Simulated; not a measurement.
# Ga2S3: a point defect seen from the nuclei (Pb on a Ga site), part 2 of 3

Aim: the field gradients at and around a point defect: Pb on a Ga site in Ga2S3, cell charge -1. The cell is a supercell built from a COD entry. Planned: a single point, then a relaxation, then a check of dr2_threshold.

DFT, PBE, plane-wave PAW, default files, scalar-relativistic, as far as a step names no other. Earlier steps stand in the parts before.

## 3. Ions relaxed

input.yaml: that of step 2 with these lines changed.

```diff
@@ -65 +65,4 @@
   volumetric_format: npy
+relax:
+  f_tol: 0.03
+  max_steps: 40
```

Run with:

```sh
> dft run input.yaml --threads 4 --pin off --max-ram 8192MiB --backend cpu --events-out ev --progress --plain --runs-dir out
```

The program printed:

```text
Warning: output.stress: scf.convergence.dr2_threshold = 1e-7 eV (the SCF's general default) is looser than the 4e-9 eV advised for a printed stress (1e-10 eV for each atom of the cell: 40). What an SCF threshold leaves in a stress goes as its square root, and in the free energy as the threshold itself, and one threshold admits the most on a small cell: of the crystals measured, under no hybrid functional and no lock of the moments, on runs that ended without the residual-converged pass, on stresses that held no estimate of that error, the worst erred by over 100 MPa in a component at 1e-7 eV an atom and by under 5 at 1e-10. Every solve of this run answers to scf.convergence.dr2_threshold, and the tensor of one is reported: a single SCF on the reported geometry and on this run's grids (its basis.xc_grid and basis.ecutrho_ratio typed), with scf.convergence.dr2_threshold at 4e-9 eV or tighter, prints it and tightens no other solve. Else set scf.convergence.dr2_threshold to 4e-9 eV or tighter. The threshold is an SCF's pass mark: one that does not reach it within its budget of iterations ends unconverged, or closes short of it on a stop that the run arms, and scf.convergence.dr2_threshold's page says what that costs each kind of run
Warning: RAYON_NUM_THREADS=4 ignored (pool sized by the plan → 4); use --threads N
Pb: output.efg is read without spin–orbit coupling, which moves field gradients at and beside such atoms by some per cent and up to a factor of two; PAW files take it under magnetization.noncollinear and magnetization.spin_orbit
Engine: dft, x86_64-unknown-linux-gnu
Pseudopotentials: kind: paw
Pseudopotential: Ga, paw, valence charge 13, recommended cutoff 420 eV (normal), Ga.paw
Pseudopotential: Pb, paw, valence charge 14, recommended cutoff 420 eV (normal), Pb.paw
Pseudopotential: S, paw, valence charge 6, recommended cutoff 420 eV (normal), S.paw
Functional definition: PBE
  parameter kappa = 0.804
  parameter beta = 0.06672455060314922
  exchange = pbe_x(kappa = kappa, mu = beta*pi^2/3)
  correlation = pbe_c(beta = beta)
Crystal: 40 atoms, lattice volume = 853.405 Å³
Basis set: ecut = 420 eV, 16671 PW (Γ), exchange–correlation on 128×128×216 points (8 copies of the dense FFT grid, shifted against one another)
Bands: 217, of which v1, the nominal top of the filled ones, is band 177 counted from 1 (176 counted from 0)
Symmetry: 1 space group operations
Space group: P1 (ITA 1), of the structure as read, at distance tolerance 9.5e-5 Å
k-points: 10 of 18 (time reversal used)
Non-local potential: Ga, projectors of the file, l = 0: 2, l = 1: 2, l = 2: 3, l = 3: 1
Non-local potential: Pb, projectors of the file, l = 0: 2, l = 1: 2, l = 2: 2, l = 3: 2
Non-local potential: S, projectors of the file, l = 0: 2, l = 1: 2, l = 2: 2
PAW form: soft (Blöchl's): semilocal exchange-correlation on the pseudo side does not see the compensation charge
PAW one-centre angular grid: Ga, 590 points (default); XC on 64 Gauss nodes
PAW one-centre angular grid: Pb, 590 points (default); XC on 64 Gauss nodes
PAW one-centre angular grid: S, 110 points (default); XC on 64 Gauss nodes
Initial density: superposition of atomic densities (neutral atoms scaled as one to the charged cell's electrons: chi_scale 0, normalization atom), corrected by the library's trained network
Initial wavefunctions: pseudopotential atomic-orbital guess
Functional: x = pbe(κ = 0.804, μ = 0.2195149727645171), c = pbe(β = 0.06672455060314922)
SCF iter   1: F=—  HF=-90314.442183 eV  |F-HF|=—  |Δ(HF+E_count)|=         —  Δρ=1.19e-2  dr2=2.44e0  ethr=1.77e-3  ⟨swp⟩=8.4  Hψ=9584  notcnv=0  defer=134
preconditioner: auto → Resta (q_TF=auto, 2.356 Å⁻¹)  ε∞=4.0  [insulator: Δε(μ)=0.198 eV  Ē_g=13.733 eV  σ=0.010 eV  W_gap=1.00  n_scr=196 (ndim 8)  ℏωp=23.9 eV  f_vac=0.019  D(μ)=0.00/eV (n_scr^D=0)  ε∞_Penn≈4.0]
SCF iter   2: F=—  HF=-90313.909103 eV  |F-HF|=—  |Δ(HF+E_count)|=   5.33e-1  Δρ=3.80e-3  dr2=1.43e-1  ethr=6.88e-4  ⟨swp⟩=4.0  Hψ=4425  notcnv=0  defer=321
preconditioner: auto → LDOS  [insulator: Δε(μ)=0.046 eV  Ē_g=13.886 eV  σ=0.010 eV  W_gap=0.81  n_scr=196 (ndim 8)  ℏωp=23.9 eV  f_vac=0.019  D(μ)=2.81/eV (n_scr^D=6)  ε∞_Penn≈4.0  β→1.0]
SCF iter   3: F=—  HF=-90313.850767 eV  |F-HF|=—  |Δ(HF+E_count)|=   5.83e-2  Δρ=1.39e-3  dr2=4.54e-2  ethr=4.03e-5  ⟨swp⟩=3.8  Hψ=3803  notcnv=0  defer=321
SCF iter   4: F=—  HF=-90313.845860 eV  |F-HF|=—  |Δ(HF+E_count)|=   4.91e-3  Δρ=5.34e-4  dr2=5.15e-3  ethr=1.28e-5  ⟨swp⟩=4.2  Hψ=3812  notcnv=0  defer=321
SCF iter   5: F=—  HF=-90313.847006 eV  |F-HF|=—  |Δ(HF+E_count)|=   1.15e-3  Δρ=3.12e-4  dr2=1.17e-3  ethr=1.46e-6  ⟨swp⟩=2.9  Hψ=4075  notcnv=0  defer=321
SCF iter   6: F=—  HF=-90313.847029 eV  |F-HF|=—  |Δ(HF+E_count)|=   2.29e-5  Δρ=1.05e-4  dr2=2.22e-4  ethr=3.32e-7  ⟨swp⟩=2.1  Hψ=3629  notcnv=0  defer=321
SCF iter   7: F=-90313.846997 eV  HF=-90313.846998 eV  |F-HF|=1.57e-6  |Δ(HF+E_count)|=   3.06e-5  Δρ=2.33e-5  dr2=7.69e-6  ethr=6.36e-9  ⟨swp⟩=11.3  Hψ=19536  notcnv=0
SCF 1 converged in 7 iterations: F = -90313.846997 eV  dr2 = 7.69e-6
relax step   1: F+E_penalty+E_count = -90313.84699659 eV  Δ(F+E_penalty+E_count) = +0.000e0 eV  max|allowed force component| = 5.341e0 eV/Å  Δτ_max = 0.0000 Å  (7 SCF iters, dr2 threshold 2.25e-5 eV, accepted)
Initial density: handed on by an earlier stage of this run
Initial wavefunctions: those handed on with the density
iter 1 solved again at ethr=1.50e-4 eV; its pass at ethr=3.10e-3 eV (dr2=5.30e-1 eV) is discarded
SCF iter   1: F=—  HF=-90316.958559 eV  |F-HF|=—  |Δ(HF+E_count)|=         —  Δρ=5.76e-3  dr2=5.30e-1  ethr=1.50e-4  ⟨swp⟩=1.5  Hψ=10854  notcnv=0  defer=283
preconditioner: auto → Resta (q_TF=auto, 2.356 Å⁻¹)  ε∞=4.0  [insulator: Δε(μ)=0.530 eV  Ē_g=13.904 eV  σ=0.010 eV  W_gap=1.00  n_scr=196 (ndim 8)  ℏωp=23.9 eV  f_vac=0.017  D(μ)=0.00/eV (n_scr^D=0)  ε∞_Penn≈4.0]
SCF iter   2: F=—  HF=-90316.844847 eV  |F-HF|=—  |Δ(HF+E_count)|=   1.14e-1  Δρ=3.12e-3  dr2=9.29e-2  ethr=1.50e-4  ⟨swp⟩=3.8  Hψ=3725  notcnv=0  defer=283
SCF iter   3: F=—  HF=-90316.825346 eV  |F-HF|=—  |Δ(HF+E_count)|=   1.95e-2  Δρ=8.30e-4  dr2=7.41e-3  ethr=2.62e-5  ⟨swp⟩=3.0  Hψ=3359  notcnv=0  defer=335
SCF iter   4: F=—  HF=-90316.824780 eV  |F-HF|=—  |Δ(HF+E_count)|=   5.66e-4  Δρ=2.67e-4  dr2=7.20e-4  ethr=2.09e-6  ⟨swp⟩=2.2  Hψ=3672  notcnv=0  defer=335
SCF iter   5: F=—  HF=-90316.824709 eV  |F-HF|=—  |Δ(HF+E_count)|=   7.05e-5  Δρ=1.33e-4  dr2=1.41e-4  ethr=2.03e-7  ⟨swp⟩=2.0  Hψ=3555  notcnv=0  defer=335
SCF iter   6: F=-90316.824730 eV  HF=-90316.824727 eV  |F-HF|=2.79e-6  |Δ(HF+E_count)|=   1.80e-5  Δρ=4.17e-5  dr2=2.35e-5  ethr=2.82e-8  ⟨swp⟩=10.3  Hψ=17132  notcnv=0
SCF 2 converged in 6 iterations: F = -90316.824730 eV  dr2 = 2.35e-5
relax step   2: F+E_penalty+E_count = -90316.82473003 eV  Δ(F+E_penalty+E_count) = -2.978e0 eV  max|allowed force component| = 2.922e0 eV/Å  Δτ_max = 0.1949 Å  (6 SCF iters, dr2 threshold 1.00e-4 eV, accepted)
SCF iter   1: F=—  HF=-90318.371633 eV  |F-HF|=—  |Δ(HF+E_count)|=         —  Δρ=3.91e-3  dr2=1.18e-1  ethr=1.79e-3  ⟨swp⟩=5.4  Hψ=6837  notcnv=0  defer=150
preconditioner: auto → Resta (q_TF=auto, 2.356 Å⁻¹)  ε∞=4.0  [insulator: Δε(μ)=1.002 eV  Ē_g=13.857 eV  σ=0.010 eV  W_gap=1.00  n_scr=196 (ndim 8)  ℏωp=23.9 eV  f_vac=0.018  D(μ)=0.00/eV (n_scr^D=0)  ε∞_Penn≈4.0]
SCF iter   2: F=—  HF=-90318.352496 eV  |F-HF|=—  |Δ(HF+E_count)|=   1.91e-2  Δρ=2.04e-3  dr2=2.71e-2  ethr=3.32e-5  ⟨swp⟩=2.7  Hψ=2680  notcnv=0  defer=336
SCF iter   3: F=—  HF=-90318.350534 eV  |F-HF|=—  |Δ(HF+E_count)|=   1.96e-3  Δρ=3.62e-4  dr2=1.09e-3  ethr=7.64e-6  ⟨swp⟩=2.3  Hψ=3651  notcnv=0  defer=336
SCF iter   4: F=—  HF=-90318.350731 eV  |F-HF|=—  |Δ(HF+E_count)|=   1.96e-4  Δρ=1.59e-4  dr2=1.98e-4  ethr=3.08e-7  ⟨swp⟩=2.0  Hψ=3637  notcnv=0  defer=336
SCF iter   5: F=-90318.350650 eV  HF=-90318.350643 eV  |F-HF|=7.22e-6  |Δ(HF+E_count)|=   8.79e-5  Δρ=5.69e-5  dr2=3.10e-5  ethr=2.82e-8  ⟨swp⟩=8.1  Hψ=17635  notcnv=0
SCF 3 converged in 5 iterations: F = -90318.350650 eV  dr2 = 3.10e-5
relax step   3: F+E_penalty+E_count = -90318.35065010 eV  Δ(F+E_penalty+E_count) = -1.526e0 eV  max|allowed force component| = 8.742e-1 eV/Å  Δτ_max = 0.1949 Å  (5 SCF iters, dr2 threshold 1.00e-4 eV, accepted)
[... 8 lines left out ...]
relax step   4: F+E_penalty+E_count = -90318.75391758 eV  Δ(F+E_penalty+E_count) = -4.033e-1 eV  max|allowed force component| = 5.131e-1 eV/Å  Δτ_max = 0.2000 Å  (6 SCF iters, dr2 threshold 6.84e-5 eV, accepted)
[... 8 lines left out ...]
relax step   5: F+E_penalty+E_count = -90318.87676266 eV  Δ(F+E_penalty+E_count) = -1.228e-1 eV  max|allowed force component| = 1.882e-1 eV/Å  Δτ_max = 0.1946 Å  (6 SCF iters, dr2 threshold 2.36e-5 eV, accepted)
[... 9 lines left out ...]
relax step   6: F+E_penalty+E_count = -90318.86418476 eV  Δ(F+E_penalty+E_count) = +1.258e-2 eV  max|allowed force component| = 1.520e-1 eV/Å  Δτ_max = 0.2000 Å  (7 SCF iters, dr2 threshold 4.77e-6 eV, rejected (line search))
[... 10 lines left out ...]
relax step   7: F+E_penalty+E_count = -90318.91405563 eV  Δ(F+E_penalty+E_count) = -3.729e-2 eV  max|allowed force component| = 3.903e-2 eV/Å  Δτ_max = 0.0831 Å  (8 SCF iters, accepted)
SCF iter   1: F=—  HF=-90318.914718 eV  |F-HF|=—  |Δ(HF+E_count)|=         —  Δρ=8.40e-4  dr2=2.44e-3  ethr=7.71e-6  ⟨swp⟩=4.3  Hψ=4831  notcnv=0  defer=345
preconditioner: auto → Resta (q_TF=auto, 2.356 Å⁻¹)  ε∞=4.0  [insulator: Δε(μ)=1.501 eV  Ē_g=13.820 eV  σ=0.010 eV  W_gap=1.00  n_scr=196 (ndim 8)  ℏωp=23.9 eV  f_vac=0.019  D(μ)=0.00/eV (n_scr^D=0)  ε∞_Penn≈4.0]
SCF iter   2: F=—  HF=-90318.914385 eV  |F-HF|=—  |Δ(HF+E_count)|=   3.32e-4  Δρ=4.27e-4  dr2=6.59e-4  ethr=6.90e-7  ⟨swp⟩=1.0  Hψ=2500  notcnv=0  defer=345
SCF iter   3: F=—  HF=-90318.914349 eV  |F-HF|=—  |Δ(HF+E_count)|=   3.66e-5  Δρ=4.68e-5  dr2=2.97e-5  ethr=1.86e-7  ⟨swp⟩=2.0  Hψ=3535  notcnv=0  defer=345
SCF iter   4: F=—  HF=-90318.914857 eV  |F-HF|=—  |Δ(HF+E_count)|=   5.08e-4  Δρ=2.27e-5  dr2=5.58e-6  ethr=8.40e-9  ⟨swp⟩=2.0  Hψ=3545  notcnv=0  defer=345
SCF iter   5: F=—  HF=-90318.914856 eV  |F-HF|=—  |Δ(HF+E_count)|=   9.87e-7  Δρ=8.20e-6  dr2=5.49e-7  ethr=1.58e-9  ⟨swp⟩=2.0  Hψ=3545  notcnv=0  defer=345
SCF iter   6: F=—  HF=-90318.914856 eV  |F-HF|=—  |Δ(HF+E_count)|=   1.56e-7  Δρ=3.34e-6  dr2=1.34e-7  ethr=2.82e-11  ⟨swp⟩=8.3  Hψ=16985  notcnv=0
SCF iter   7: F=-90318.914856 eV  HF=-90318.914856 eV  |F-HF|=7.38e-9  |Δ(HF+E_count)|=   8.67e-8  Δρ=1.13e-6  dr2=1.95e-8  ethr=2.82e-11  ⟨swp⟩=8.0  Hψ=13481  notcnv=0
SCF 8 converged in 7 iterations: F = -90318.914856 eV  dr2 = 1.95e-8
relax step   8: F+E_penalty+E_count = -90318.91485592 eV  Δ(F+E_penalty+E_count) = -8.003e-4 eV  max|allowed force component| = 2.738e-2 eV/Å  Δτ_max = 0.0139 Å  (7 SCF iters, accepted)
NSCF: frozen V_eff on 10 k-points
the band table was solved once a step of the walk had ended and its energy, with any forces and stress, was formed, with the checks that follow a solve (8994 applications of the Hamiltonian). They found nothing against the state; the energy, forces and stress were not computed again (output.eigenvalues in the input reference)
SCF converged after 7 iterations
Free energy (F): -90318.914856 eV
Harris-Foulkes:  -90318.914856 eV  (|F-HF|=7.38e-9)
Internal energy: -90318.914856 eV  (E = F + TS)
E sigma→0 (E₀):  -90318.914856 eV
Fermi energy:    7.178986 eV
--- Per-component energies (eV) ---
[... 15 lines left out ...]
--- Forces (eV/Å), atoms counted from 1 ---
  atom   1  Ga     0.01292840     0.00029184     0.00493977
  atom   2  Ga    -0.00820673     0.00754313     0.00174739
  atom   3  Ga     0.00167929    -0.01182721    -0.00973532
  atom   4  Ga    -0.01063361    -0.00875595    -0.01131656
  atom   5  Ga     0.02738464    -0.00153323     0.00988739
  atom   6  Ga    -0.00565991    -0.00374762    -0.00792996
[... 34 lines left out ...]
  max |Σ_I F_I| component: 2.03e-5 eV/Å
--- Stress (GPa, compression-positive) ---
        3.475023      -0.112741      -0.012210
       -0.112741       3.836977       0.227108
       -0.012210       0.227108       3.427216
  P = ⅓ Tr σ = 3.5797 GPa (35.797 kbar)
--- PAW observables at the nuclei: V_zz in 10²¹ V/m², potentials from the cell's mean, atoms counted from 1 ---
  atom   1  Ga V_zz =    -5.673247   η = 0.5894   by run symmetry: allowed   C_q = -14.6781 MHz
            electrostatic potential = -4128.922924 V   contact ρ = 187409.523695 e/Å³
  atom   2  Ga V_zz =    -5.369474   η = 0.1190   by run symmetry: allowed   C_q = -13.8922 MHz
            electrostatic potential = -4128.974387 V   contact ρ = 187411.248931 e/Å³
  atom   3  Ga V_zz =    -4.890310   η = 0.8297   by run symmetry: allowed   C_q = -12.6524 MHz
            electrostatic potential = -4128.917324 V   contact ρ = 187409.347867 e/Å³
  atom   4  Ga V_zz =    -7.884199   η = 0.2010   by run symmetry: allowed   C_q = -20.3984 MHz
            electrostatic potential = -4129.026328 V   contact ρ = 187411.044827 e/Å³
  atom   5  Ga V_zz =    -5.506110   η = 0.4475   by run symmetry: allowed   C_q = -14.2457 MHz
            electrostatic potential = -4128.980570 V   contact ρ = 187409.167073 e/Å³
  atom   6  Ga V_zz =    -5.247907   η = 0.4950   by run symmetry: allowed   C_q = -13.5776 MHz
            electrostatic potential = -4128.771059 V   contact ρ = 187409.621346 e/Å³
  atom   7  Ga V_zz =    -5.409069   η = 0.3263   by run symmetry: allowed   C_q = -13.9946 MHz
            electrostatic potential = -4128.763484 V   contact ρ = 187409.721609 e/Å³
  atom   8  Ga V_zz =    -3.729406   η = 0.6176   by run symmetry: allowed   C_q = -9.6489 MHz
            electrostatic potential = -4128.860811 V   contact ρ = 187409.166148 e/Å³
  atom   9  Pb V_zz =   -29.353744   η = 0.0612   by run symmetry: allowed
            electrostatic potential = -17475.038087 V   contact ρ = 16532778.544834 e/Å³
  atom  10  Ga V_zz =    -5.906711   η = 0.2844   by run symmetry: allowed   C_q = -15.2821 MHz
            electrostatic potential = -4128.776107 V   contact ρ = 187410.233878 e/Å³
  atom  11  Ga V_zz =    -6.295478   η = 0.1521   by run symmetry: allowed   C_q = -16.2880 MHz
            electrostatic potential = -4128.833669 V   contact ρ = 187410.657326 e/Å³
  atom  12  Ga V_zz =    -5.106659   η = 0.6919   by run symmetry: allowed   C_q = -13.2122 MHz
            electrostatic potential = -4128.821790 V   contact ρ = 187410.151313 e/Å³
  atom  13  Ga V_zz =    -5.589551   η = 0.6814   by run symmetry: allowed   C_q = -14.4616 MHz
            electrostatic potential = -4128.894147 V   contact ρ = 187409.615451 e/Å³
  atom  14  Ga V_zz =    -3.621447   η = 0.7082   by run symmetry: allowed   C_q = -9.3696 MHz
            electrostatic potential = -4128.853276 V   contact ρ = 187409.457706 e/Å³
  atom  15  Ga V_zz =    -5.850444   η = 0.5554   by run symmetry: allowed   C_q = -15.1366 MHz
            electrostatic potential = -4128.779256 V   contact ρ = 187409.994462 e/Å³
  atom  16  Ga V_zz =    -5.616302   η = 0.2490   by run symmetry: allowed   C_q = -14.5308 MHz
            electrostatic potential = -4128.778611 V   contact ρ = 187409.828043 e/Å³
  atom  17  S  V_zz =   -15.713928   η = 0.4546   by run symmetry: allowed   C_q = +26.3693 MHz
            electrostatic potential = -1633.377167 V   contact ρ = 19769.846560 e/Å³
  atom  18  S  V_zz =   -15.180228   η = 0.5221   by run symmetry: allowed   C_q = +25.4737 MHz
            electrostatic potential = -1633.307391 V   contact ρ = 19769.209871 e/Å³
  atom  19  S  V_zz =   +11.318637   η = 0.7697   by run symmetry: allowed   C_q = -18.9936 MHz
            electrostatic potential = -1634.156951 V   contact ρ = 19770.405484 e/Å³
  atom  20  S  V_zz =   -14.820184   η = 0.5203   by run symmetry: allowed   C_q = +24.8695 MHz
            electrostatic potential = -1633.319065 V   contact ρ = 19769.562783 e/Å³
  atom  21  S  V_zz =   -15.078435   η = 0.5029   by run symmetry: allowed   C_q = +25.3029 MHz
            electrostatic potential = -1633.329731 V   contact ρ = 19769.286330 e/Å³
  atom  22  S  V_zz =   -15.355179   η = 0.4863   by run symmetry: allowed   C_q = +25.7673 MHz
            electrostatic potential = -1633.275281 V   contact ρ = 19769.608412 e/Å³
  atom  23  S  V_zz =   -14.546258   η = 0.5610   by run symmetry: allowed   C_q = +24.4098 MHz
            electrostatic potential = -1633.267807 V   contact ρ = 19769.453760 e/Å³
  atom  24  S  V_zz =   +10.633671   η = 0.9970   by run symmetry: allowed   C_q = -17.8442 MHz
            electrostatic potential = -1633.069883 V   contact ρ = 19769.522246 e/Å³
  atom  25  S  V_zz =    -9.427566   η = 0.8624   by run symmetry: allowed   C_q = +15.8203 MHz
            electrostatic potential = -1633.073368 V   contact ρ = 19769.308479 e/Å³
  atom  26  S  V_zz =    -9.371124   η = 0.1357   by run symmetry: allowed   C_q = +15.7255 MHz
            electrostatic potential = -1632.343501 V   contact ρ = 19768.879754 e/Å³
  atom  27  S  V_zz =   -10.281239   η = 0.0431   by run symmetry: allowed   C_q = +17.2528 MHz
            electrostatic potential = -1632.387516 V   contact ρ = 19769.272644 e/Å³
  atom  28  S  V_zz =    -9.116529   η = 0.2069   by run symmetry: allowed   C_q = +15.2983 MHz
            electrostatic potential = -1632.390358 V   contact ρ = 19768.618358 e/Å³
  atom  29  S  V_zz =    -9.415028   η = 0.0874   by run symmetry: allowed   C_q = +15.7992 MHz
            electrostatic potential = -1632.391507 V   contact ρ = 19769.431414 e/Å³
  atom  30  S  V_zz =    +8.167658   η = 0.9883   by run symmetry: allowed   C_q = -13.7060 MHz
            electrostatic potential = -1633.006279 V   contact ρ = 19769.837607 e/Å³
  atom  31  S  V_zz =    -8.467429   η = 0.0798   by run symmetry: allowed   C_q = +14.2091 MHz
            electrostatic potential = -1632.410894 V   contact ρ = 19770.083626 e/Å³
  atom  32  S  V_zz =    -8.866812   η = 0.1240   by run symmetry: allowed   C_q = +14.8793 MHz
            electrostatic potential = -1632.322871 V   contact ρ = 19768.754616 e/Å³
  atom  33  S  V_zz =    -9.599602   η = 0.1773   by run symmetry: allowed   C_q = +16.1089 MHz
            electrostatic potential = -1632.461280 V   contact ρ = 19769.111275 e/Å³
  atom  34  S  V_zz =    -9.387741   η = 0.2082   by run symmetry: allowed   C_q = +15.7534 MHz
            electrostatic potential = -1632.497093 V   contact ρ = 19769.675655 e/Å³
  atom  35  S  V_zz =    +8.007899   η = 0.8456   by run symmetry: allowed   C_q = -13.4379 MHz
            electrostatic potential = -1633.078609 V   contact ρ = 19769.843037 e/Å³
  atom  36  S  V_zz =    -8.967689   η = 0.1524   by run symmetry: allowed   C_q = +15.0485 MHz
            electrostatic potential = -1632.370350 V   contact ρ = 19768.991602 e/Å³
  atom  37  S  V_zz =   -10.000827   η = 0.0846   by run symmetry: allowed   C_q = +16.7822 MHz
            electrostatic potential = -1632.468387 V   contact ρ = 19768.791001 e/Å³
  atom  38  S  V_zz =    -9.423983   η = 0.0363   by run symmetry: allowed   C_q = +15.8142 MHz
            electrostatic potential = -1632.480207 V   contact ρ = 19768.671346 e/Å³
  atom  39  S  V_zz =    -9.894852   η = 0.1679   by run symmetry: allowed   C_q = +16.6044 MHz
            electrostatic potential = -1632.485831 V   contact ρ = 19768.512987 e/Å³
  atom  40  S  V_zz =    -8.898482   η = 0.2656   by run symmetry: allowed   C_q = +14.9324 MHz
            electrostatic potential = -1632.399152 V   contact ρ = 19768.991430 e/Å³
--- Band table (eV; the first three rows and the last of 10) ---
[... 4 lines left out ...]
--- Relaxed structure (8 steps of the walk, 7 accepted, 0 SCFs on fresh bases) ---
  F+E_penalty+E_count = -90318.91485592 eV   max|allowed force component| = 2.738e-2 eV/Å
  atoms:
[... 40 lines left out ...]
--- Löwdin populations: 40 sites ---
  site symbol       q [e]
[... 40 lines left out ...]
  spilling = 0.004646 (of n_electrons = 354.000000)
```

Run time: 3.9 min. Hardware: 4 threads of an x86-64 CPU, shared host; peak memory 4.7 GiB.

Relaxation path:

```tsv
step	energy change (eV)	largest force component (eV/Å)
1	0.0000	5.341
2	-2.9777	2.922
3	-4.5037	0.874
4	-4.9069	0.513
5	-5.0298	0.188
6 (rejected)	-5.0172	0.152
7	-5.0671	0.039
8	-5.0679	0.027
```

Largest displacement: 0.807 Å (atom 19, S); mean 0.157 Å.

State: gap on the mesh 1.50 eV, largest force 0.029 eV/Å, pressure 3.6 GPa.

Beside the values of step 2 (V_zz in 10²¹ V/m²; 10 of 40 rows, with the four largest changes of size):

```tsv
site	atoms	V_zz, PBE	V_zz, PBE relaxed	η, PBE	η, PBE relaxed
Pb	9	-33.1	-29.4	0.07	0.06
S19	19	-12.96	11.32	0.64	0.77
S30	30	-10.05	8.17	0.29	0.99
S25	25	-9.77	-9.43	0.28	0.86
S35	35	-10.36	8.01	0.23	0.85
Ga4	4	-4.78	-7.88	0.37	0.20
Ga13	13	-5.54	-5.59	0.05	0.68
Ga14	14	-6.19	-3.62	0.14	0.71
Ga8	8	-6.34	-3.73	0.31	0.62
S24	24	-14.48	10.63	0.54	1.00
```

The printed gradients, by site: 12 of 40, those nearest the defect, the farthest of each element and the two largest gradients.

```tsv
site	atoms	distance from the defect (Å)	V_zz (10²¹ V/m²)	η	C_Q (MHz)
Pb	9	0.00	-29.4	0.06	–
S19	19	2.67	11.32	0.77	-19.0 (³³S)
S35	35	2.82	8.01	0.85	-13.4 (³³S)
S30	30	2.83	8.17	0.99	-13.7 (³³S)
S25	25	2.88	-9.43	0.86	15.8 (³³S)
S24	24	3.10	10.63	1.00	-17.8 (³³S)
Ga8	8	3.51	-3.73	0.62	-9.65 (⁷¹Ga)
Ga14	14	3.54	-3.62	0.71	-9.37 (⁷¹Ga)
Ga4	4	3.59	-7.88	0.20	-20.4 (⁷¹Ga)
S17	17	5.76	-15.71	0.45	26.4 (³³S)
Ga6	6	6.53	-5.25	0.50	-13.6 (⁷¹Ga)
S38	38	7.46	-9.42	0.04	15.8 (³³S)
```

Direction of the V_zz axis (Cartesian unit vector):

```tsv
site	atom	x	y	z
Ga1	1	-0.21	0.97	0.10
Ga2	2	0.02	0.96	0.27
Ga3	3	0.17	0.97	0.16
Ga4	4	0.23	0.80	0.55
Ga5	5	0.34	0.91	-0.25
Ga6	6	-0.07	0.92	-0.38
Ga7	7	0.12	0.92	-0.37
Ga8	8	0.02	0.78	-0.62
Pb	9	0.77	-0.57	0.27
Ga10	10	0.94	-0.26	0.22
```

The sizes of the gradients above 0.15 moved by 7 % in the median, 65 % at the site that moves most (small gradients counted from 0.15; Ga4, -4.78 to -7.88), with a change of sign at S19, S30, S35 and others.

[end of part 2 of 3]
